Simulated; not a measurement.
Program: an electronic-structure code.

Input:

```yaml
crystal:
  lattice:
    - [0.0, 4.355, 4.355]
    - [4.355, 0.0, 4.355]
    - [4.355, 4.355, 0.0]
  atoms:
    - { symbol: Mg, position: [-0.04316076, 0.04147903, -0.003218] }
    - { symbol: O, position: [0.24968145, 0.22759721, 0.26319677] }
    - { symbol: Mg, position: [0.02058721, 0.00752835, 0.50050455] }
    - { symbol: O, position: [0.26614811, 0.24580084, 0.74873234] }
    - { symbol: Mg, position: [-0.03529862, 0.50812131, -0.05348835] }
    - { symbol: O, position: [0.23247282, 0.70664396, 0.28532616] }
    - { symbol: Mg, position: [0.02678241, 0.4375298, 0.54398053] }
    - { symbol: O, position: [0.26901441, 0.76367211, 0.75043328] }
    - { symbol: Mg, position: [0.4805162, 0.01022058, 0.00491619] }
    - { symbol: O, position: [0.7302962, 0.27117745, 0.24793083] }
    - { symbol: Mg, position: [0.52995713, 0.01045024, 0.48921936] }
    - { symbol: O, position: [0.72170935, 0.24648927, 0.77641065] }
    - { symbol: Mg, position: [0.53591645, 0.5211699, -0.01122884] }
    - { symbol: O, position: [0.73749272, 0.74895952, 0.21094044] }
    - { symbol: Mg, position: [0.50479394, 0.50442329, 0.51541457] }
    - { symbol: O, position: [0.73560397, 0.76950704, 0.76109105] }
    - { symbol: Mg, position: [0.13076074, 0.59286732, 0.11426262] }
basis:
  ecutwfc: 420.0
kpoints:
  mp_grid: { grid: [2, 2, 2] }
hamiltonian:
  xc: pbe
  pseudopotentials: { kind: paw, paw: { folder: soft_1 } }
scf:
  occupations: { method: fermi_dirac, width: 0.02 }
  lower_state_search: "off"
  max_iter: 67
md:
  timestep: 1
  n_steps: 25
  ensemble: nvt_langevin
  temperature: 1680.0
  initial_velocities: maxwell_boltzmann
  seed: 121500
  friction: 0.02
  dt: 0.5
```

Run as:

```bash
$ dft run input.yaml --threads 1 --pin off --max-ram 3072MiB --backend cpu --events-out ev --progress --plain --runs-dir out
```

Task: What does the program answer?

Result: The input was rejected before any iteration.

```
Error: YAML parse error: error: line 43 column 3: unknown field `dt`, expected one of timestep, n_steps, ensemble, temperature, temperature_schedule, friction, pressure, stress_2d, fix_cell, beads, quantum_up_to, nose_hoover, initial_velocities, initial_site_velocities, seed, constraints, density_extrapolation, masses
  --> <input>:43:3
   |
41 |   seed: 121500
42 |   friction: 0.02
43 |   dt: 0.5
   |   ^ unknown field `dt`, expected one of timestep, n_steps, ensemble, temperature, temperature_schedule, friction, pressure, stress_2d, fix_cell, beads, quantum_up_to, nose_hoover, initial_velocities, initial_site_velocities, seed, constraints, density_extrapolation, masses
44 | checkpoint: { write: ck, compress: false, write_wavefunctions: fals…
```

Cost: the PBE dynamics run behind this (17 atoms in its input) lasted 0.03 s of wall time on one thread of Arm Neoverse V1. The host was shared, so the time is rough. The program was a development build.
